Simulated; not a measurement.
# C₅H₁₀N₂: a spread of methods and bases, part 2 of 2

Gaussian basis; the settings change from run to run.

**6. wB97M-V/x2c-TZVPPall**

This run has density fitting with def2-universal-jkfit.

Input file in.yaml:

```yaml
crystal:
  periodic: [false, false, false]
  atoms:
    - {symbol: C, position_ang: [0.262344, -3.307269, -1.271101]}
    - {symbol: N, position_ang: [0.523229, -1.899817, -1.174752]}
    - {symbol: C, position_ang: [-0.061308, -1.253912, -0.250994]}
    - {symbol: C, position_ang: [0.107758, 0.158854, -0.044321]}
    - {symbol: C, position_ang: [-0.539949, 0.792150, 0.954949]}
    - {symbol: N, position_ang: [-0.437725, 2.103253, 1.281313]}
    - {symbol: C, position_ang: [0.299039, 3.031389, 0.470716]}
    - {symbol: H, position_ang: [-0.146392, -3.541750, -2.259569]}
    - {symbol: H, position_ang: [-0.438107, -3.681078, -0.507099]}
    - {symbol: H, position_ang: [1.200493, -3.865061, -1.182896]}
    - {symbol: H, position_ang: [-0.745041, -1.764750, 0.451014]}
    - {symbol: H, position_ang: [0.774101, 0.682465, -0.719594]}
    - {symbol: H, position_ang: [-1.202821, 0.222708, 1.601403]}
    - {symbol: H, position_ang: [-1.122535, 2.475883, 1.911571]}
    - {symbol: H, position_ang: [0.239167, 4.024894, 0.913405]}
    - {symbol: H, position_ang: [1.353288, 2.743038, 0.422566]}
    - {symbol: H, position_ang: [-0.084643, 3.078700, -0.556407]}
basis:
  gaussian: {orbitals: x2c-TZVPPall, fitting: {mean_field: def2-universal-jkfit}}
hamiltonian: {xc: {name: wB97M-V}}
output: {forces: true}
```

Started as:

```sh
$ dft run in.yaml --threads 4 --pin off --events-out ev --progress --plain --max-ram 11315MiB
```

Standard output, shortened:

```text
Functional definition: wB97M-V
  name "wB97M-V"
  cite "Mardirossian & Head-Gordon, J. Chem. Phys. 144, 214110 (2016) doi:10.1063/1.4952647"
  cite "Becke, J. Chem. Phys. 107, 8554 (1997) doi:10.1063/1.475007"
  cite "Vydrov & Van Voorhis, J. Chem. Phys. 133, 244103 (2010) doi:10.1063/1.3521275"
  # Of w^i u^j: cxij and so on, Table III.
[...]
  gx(w, u) = 1 - cx + cx01*u + cx10*w
  gss(w, u) = css00 + css04*u^4 + css10*w + css20*w^2 + css43*w^4*u^3
  gos(w, u) = cos00 + cos10*w + (cos20 + cos21*u)*w^2 + (cos60 + cos61*u)*w^6
[...]
      + integral(e_c_pw_mod_opposite_spin*gos(b97_w_opposite, b97_u_opposite)) + vv10(b, c)
709 factors; integrals over basis functions are off by at most 9.4e-1 eV
709 factors; integrals over basis functions are off by at most 8.9e-7 eV
[...]
Atom 7 at    -0.146392    -3.541750    -2.259569 Å, force     0.033685     0.029885     0.106439 eV/Å
Atom 8 at    -0.438107    -3.681078    -0.507099 Å, force     0.063944     0.039388    -0.068294 eV/Å
Atom 9 at     1.200493    -3.865061    -1.182896 Å, force    -0.097708     0.061139     0.001412 eV/Å
Atom 10 at    -0.745041    -1.764750     0.451014 Å, force     0.064123     0.016468    -0.074920 eV/Å
Atom 11 at     0.774101     0.682465    -0.719594 Å, force    -0.047995    -0.031336     0.053913 eV/Å
Atom 12 at    -1.202821     0.222708     1.601403 Å, force     0.047113     0.039215    -0.049646 eV/Å
Atom 13 at    -1.122535     2.475883     1.911571 Å, force     0.037422    -0.023690    -0.030690 eV/Å
Atom 14 at     0.239167     4.024894     0.913405 Å, force     0.003010    -0.083832    -0.037573 eV/Å
Atom 15 at     1.353288     2.743038     0.422566 Å, force    -0.085791     0.021941     0.001855 eV/Å
Atom 16 at    -0.084643     3.078700    -0.556407 Å, force     0.035095    -0.009423     0.083637 eV/Å
Dipole moment:    -0.371524     0.547845     0.510398 e Å
```

Run time: 19 s. Hardware: 4 threads of Arm Neoverse V1, shared host; peak memory 1.2 GiB.

Largest force 0.534 eV/Å, dipole 4.01 D.

**7. wB97M-V/def2-TZVP**

This run has charge +1, multiplicity 2.

in.yaml: that of step 6 with these lines changed.

```diff
@@ -21,4 +21,5 @@
 basis:
-  gaussian: {orbitals: x2c-TZVPPall, fitting: {mean_field: def2-universal-jkfit}}
+  gaussian: {orbitals: def2-TZVP}
+total_charge: 1
+magnetization: {spin_polarized: true, initial_magnetization: 1}
 hamiltonian: {xc: {name: wB97M-V}}
-output: {forces: true}
```

Launched as before.

Standard output, shortened:

```text
Functional definition: wB97M-V
  name "wB97M-V"
  cite "Mardirossian & Head-Gordon, J. Chem. Phys. 144, 214110 (2016) doi:10.1063/1.4952647"
  cite "Becke, J. Chem. Phys. 107, 8554 (1997) doi:10.1063/1.475007"
  cite "Vydrov & Van Voorhis, J. Chem. Phys. 133, 244103 (2010) doi:10.1063/1.3521275"
  # Of w^i u^j: cxij and so on, Table III.
[...]
  gx(w, u) = 1 - cx + cx01*u + cx10*w
  gss(w, u) = css00 + css04*u^4 + css10*w + css20*w^2 + css43*w^4*u^3
  gos(w, u) = cos00 + cos10*w + (cos20 + cos21*u)*w^2 + (cos60 + cos61*u)*w^6
[...]
      + integral(e_c_pw_mod_opposite_spin*gos(b97_w_opposite, b97_u_opposite)) + vv10(b, c)
1650 factors; their error is unknown
464 factors; integrals over basis functions are off by at most 1.0e-5 eV
[...]
mean field -8318.73796853 eV, -305.7079817003 hartree, gradient 4.9e-5 eV, S^2 0.788868; 2 other end points of the search recorded, 0 dependent functions left out
reference -8318.73802601 eV, -305.7079838128 hartree; 27, 26 occupied and 250, 251 virtual orbitals, 1650 factors
Total energy: -8318.73802601 eV, -305.7079838128 hartree
```

Run time: 33 s. Hardware: 4 threads of Arm Neoverse V1, shared host; peak memory 1.5 GiB.

⟨S²⟩ 0.789.

**8. rPW86-PBE/6-31G**

Set apart from the defaults: atoms shaken by 0.08 Å, a grid of angular degree 47.

Input file in.yaml:

```yaml
crystal:
  periodic: [false, false, false]
  atoms:
    - {symbol: C, position_ang: [0.298288, -3.241236, -1.273618]}
    - {symbol: N, position_ang: [0.471080, -1.970882, -1.163374]}
    - {symbol: C, position_ang: [-0.018094, -1.069483, -0.249791]}
    - {symbol: C, position_ang: [0.302188, 0.206345, -0.133299]}
    - {symbol: C, position_ang: [-0.688716, 0.908275, 1.094301]}
    - {symbol: N, position_ang: [-0.447084, 2.191720, 1.322366]}
    - {symbol: C, position_ang: [0.261361, 3.092740, 0.592997]}
    - {symbol: H, position_ang: [-0.035400, -3.639848, -2.336481]}
    - {symbol: H, position_ang: [-0.476610, -3.683825, -0.460551]}
    - {symbol: H, position_ang: [1.212981, -3.808404, -1.173836]}
    - {symbol: H, position_ang: [-0.670692, -1.779808, 0.527042]}
    - {symbol: H, position_ang: [0.735251, 0.617934, -0.786439]}
    - {symbol: H, position_ang: [-1.271082, 0.250674, 1.830838]}
    - {symbol: H, position_ang: [-1.095499, 2.528544, 1.914531]}
    - {symbol: H, position_ang: [0.258762, 4.026065, 1.014360]}
    - {symbol: H, position_ang: [1.311372, 2.732451, 0.453620]}
    - {symbol: H, position_ang: [-0.145869, 3.103449, -0.593389]}
basis:
  gaussian: {orbitals: 6-31G, final_grid: {core_spheres: 20, valence_spheres: 16, degree: 47}}
hamiltonian: {xc: {name: rPW86-PBE}}
```

Same command.

Standard output:

```text
Functional definition: rPW86-PBE
  name "rPW86-PBE"
  cite "Murray, Lee & Langreth, J. Chem. Theory Comput. 5, 2754 (2009) doi:10.1021/ct900365q"
  cite "Perdew, Burke & Ernzerhof, Phys. Rev. Lett. 77, 3865 (1996) doi:10.1103/PhysRevLett.77.3865"
  parent pbe
  exchange = rpw86_x
  correlation = pbe_c
1219 factors; integrals over basis functions are off by at most 2.3e-4 eV
mean field evaluation 1: about -8318.3363 eV, gradient 8.7e1 eV
mean field evaluation 2: about -8161.0432 eV, gradient 2.0e2 eV
mean field evaluation 4: about -8337.4476 eV, gradient 1.5e1 eV
mean field evaluation 8: about -8338.0628 eV, gradient 7.7e-1 eV
mean field evaluation 16: about -8338.0355 eV, gradient 5.3e-4 eV
mean field -8338.03553088 eV, -306.4171540365 hartree, gradient 1.1e-5 eV, S^2 0.000000; 0 other end points of the search recorded, 0 dependent functions left out
reference -8338.03562858 eV, -306.4171576269 hartree; 27, 27 occupied and 56, 56 virtual orbitals, 1219 factors
Total energy: -8338.03562858 eV, -306.4171576269 hartree
```

Run time: 1.8 s. Hardware: 4 threads of Arm Neoverse V1, shared host.

**9. rPW86-PBE/aug-cc-pVDZ**

Options: rVV10 dispersion.

Input file in.yaml:

```yaml
crystal:
  periodic: [false, false, false]
  atoms:
    - {symbol: C, position_ang: [0.262344, -3.307269, -1.271101]}
    - {symbol: N, position_ang: [0.523229, -1.899817, -1.174752]}
    - {symbol: C, position_ang: [-0.061308, -1.253912, -0.250994]}
    - {symbol: C, position_ang: [0.107758, 0.158854, -0.044321]}
    - {symbol: C, position_ang: [-0.539949, 0.792150, 0.954949]}
    - {symbol: N, position_ang: [-0.437725, 2.103253, 1.281313]}
    - {symbol: C, position_ang: [0.299039, 3.031389, 0.470716]}
    - {symbol: H, position_ang: [-0.146392, -3.541750, -2.259569]}
    - {symbol: H, position_ang: [-0.438107, -3.681078, -0.507099]}
    - {symbol: H, position_ang: [1.200493, -3.865061, -1.182896]}
    - {symbol: H, position_ang: [-0.745041, -1.764750, 0.451014]}
    - {symbol: H, position_ang: [0.774101, 0.682465, -0.719594]}
    - {symbol: H, position_ang: [-1.202821, 0.222708, 1.601403]}
    - {symbol: H, position_ang: [-1.122535, 2.475883, 1.911571]}
    - {symbol: H, position_ang: [0.239167, 4.024894, 0.913405]}
    - {symbol: H, position_ang: [1.353288, 2.743038, 0.422566]}
    - {symbol: H, position_ang: [-0.084643, 3.078700, -0.556407]}
basis:
  gaussian: {orbitals: aug-cc-pVDZ}
hamiltonian: {xc: {name: rPW86-PBE}, dispersion: rvv10}
output: {forces: true}
```

Launched as before.

Standard output, shortened:

```text
Functional definition: rPW86-PBE+rVV10
  name "rPW86-PBE+rVV10"
  cite "Murray, Lee & Langreth, J. Chem. Theory Comput. 5, 2754 (2009) doi:10.1021/ct900365q"
  cite "Perdew, Burke & Ernzerhof, Phys. Rev. Lett. 77, 3865 (1996) doi:10.1103/PhysRevLett.77.3865"
  cite "Vydrov & Van Voorhis, J. Chem. Phys. 133, 244103 (2010) doi:10.1063/1.3521275"
  cite "Sabatini, Gorni & de Gironcoli, Phys. Rev. B 87, 041108(R) (2013) doi:10.1103/PhysRevB.87.041108"
  parent "pbe"
[...]
2262 factors; their error is unknown
[...]
mean field -8341.35641932 eV, -306.5391944356 hartree, gradient 1.4e-5 eV, S^2 0.000000; 0 other end points of the search recorded, 0 dependent functions left out
[...]
reference -8341.35666185 eV, -306.5392033483 hartree; 27, 27 occupied and 224, 224 virtual orbitals, 2262 factors
Total energy: -8341.35666185 eV, -306.5392033483 hartree
[...]
Atom 7 at    -0.146392    -3.541750    -2.259569 Å, force    -0.143895    -0.101902    -0.366849 eV/Å
Atom 8 at    -0.438107    -3.681078    -0.507099 Å, force    -0.276451    -0.147898     0.301268 eV/Å
Atom 9 at     1.200493    -3.865061    -1.182896 Å, force     0.342675    -0.218105     0.022175 eV/Å
Atom 10 at    -0.745041    -1.764750     0.451014 Å, force    -0.289290    -0.206733     0.300759 eV/Å
Atom 11 at     0.774101     0.682465    -0.719594 Å, force     0.279406     0.204868    -0.289133 eV/Å
Atom 12 at    -1.202821     0.222708     1.601403 Å, force    -0.261980    -0.210375     0.257390 eV/Å
Atom 13 at    -1.122535     2.475883     1.911571 Å, force    -0.327615     0.191989     0.346644 eV/Å
Atom 14 at     0.239167     4.024894     0.913405 Å, force    -0.021954     0.358788     0.155604 eV/Å
Atom 15 at     1.353288     2.743038     0.422566 Å, force     0.393077    -0.115954    -0.026064 eV/Å
Atom 16 at    -0.084643     3.078700    -0.556407 Å, force    -0.135190     0.010155    -0.388635 eV/Å
Dipole moment:    -0.340510     0.615175     0.497797 e Å
```

Wall time 19 s (4 threads of Arm Neoverse V1, shared host).

Largest force 1.325 eV/Å, dipole 4.14 D.

**10. wB97M-V/def2-TZVPD**

in.yaml: that of step 9 with these lines changed.

```diff
@@ -21,4 +21,3 @@
 basis:
-  gaussian: {orbitals: aug-cc-pVDZ}
-hamiltonian: {xc: {name: rPW86-PBE}, dispersion: rvv10}
-output: {forces: true}
+  gaussian: {orbitals: def2-TZVPD}
+hamiltonian: {xc: {name: wB97M-V}}
```

Launched as before.

Standard output, shortened:

```text
Functional definition: wB97M-V
  name "wB97M-V"
  cite "Mardirossian & Head-Gordon, J. Chem. Phys. 144, 214110 (2016) doi:10.1063/1.4952647"
  cite "Becke, J. Chem. Phys. 107, 8554 (1997) doi:10.1063/1.475007"
  cite "Vydrov & Van Voorhis, J. Chem. Phys. 133, 244103 (2010) doi:10.1063/1.3521275"
  # Of w^i u^j: cxij and so on, Table III.
[...]
  gx(w, u) = 1 - cx + cx01*u + cx10*w
  gss(w, u) = css00 + css04*u^4 + css10*w + css20*w^2 + css43*w^4*u^3
  gos(w, u) = cos00 + cos10*w + (cos20 + cos21*u)*w^2 + (cos60 + cos61*u)*w^6
[...]
      + integral(e_c_pw_mod_opposite_spin*gos(b97_w_opposite, b97_u_opposite)) + vv10(b, c)
1738 factors; their error is unknown
662 factors; integrals over basis functions are off by at most 3.4e-6 eV
[...]
mean field -8326.35880033 eV, -305.9880421035 hartree, gradient 8.8e-5 eV, S^2 0.000000; 0 other end points of the search recorded, 0 dependent functions left out
reference -8326.35887294 eV, -305.9880447718 hartree; 27, 27 occupied and 322, 322 virtual orbitals, 1738 factors
Total energy: -8326.35887294 eV, -305.9880447718 hartree
```

Wall time 25 s (4 threads of Arm Neoverse V1, shared host); peak memory 1.3 GiB.

**11. All runs side by side**

| level | charge | multiplicity | geometry | functions | energy (eV) | time |
| --- | --- | --- | --- | --- | --- | --- |
| revPBE0/aug-cc-pVTZ | 0 | 3 | relaxed | 552 | -8324.053 | 68 s |
| PBEsol/ANO-RCC-VTZP | -1 | 2 | shaken | 350 | -8283.571 | 7.3 min |
| wPBEh/cc-pVDZ | 1 | 2 | relaxed | 148 | -8311.052 | 8 s |
| PBEsol/pcseg-2 | 0 | 1 | relaxed | 350 | -8285.231 | 4 s |
| wB97M-V/x2c-TZVPPall | 0 | 1 | relaxed | 357 | -8330.024 | 19 s |
| wB97M-V/def2-TZVP | 1 | 2 | relaxed | 277 | -8318.738 | 33 s |
| rPW86-PBE/6-31G | 0 | 1 | shaken | 83 | -8338.036 | 1.8 s |
| rPW86-PBE/aug-cc-pVDZ | 0 | 1 | relaxed | 251 | -8341.357 | 19 s |
| wB97M-V/def2-TZVPD | 0 | 1 | relaxed | 349 | -8326.359 | 25 s |

**12. Summary of results**

What follows sums up all 2 parts.

| quantity | value |
| --- | --- |
| runs | 9 |
| quickest | rPW86-PBE/6-31G, 1.8 s |
| slowest | PBEsol/ANO-RCC-VTZP, 7.3 min |
| spread of total energies, same state and geometry | 56.1 eV |
| dipole, same state and geometry | 4.01 to 4.14 D |

**Reading.** PBEsol/ANO-RCC-VTZP took 242 times as long as rPW86-PBE/6-31G. The jobs differ in tasks and options as well as level. The totals spread over 56 eV; they can't be compared across methods or bases. At the PBE0-D4/def2-TZVP geometry and in the same state, the sound runs without point charges leave forces up to 1.33 eV/Å (rPW86-PBE/aug-cc-pVDZ).
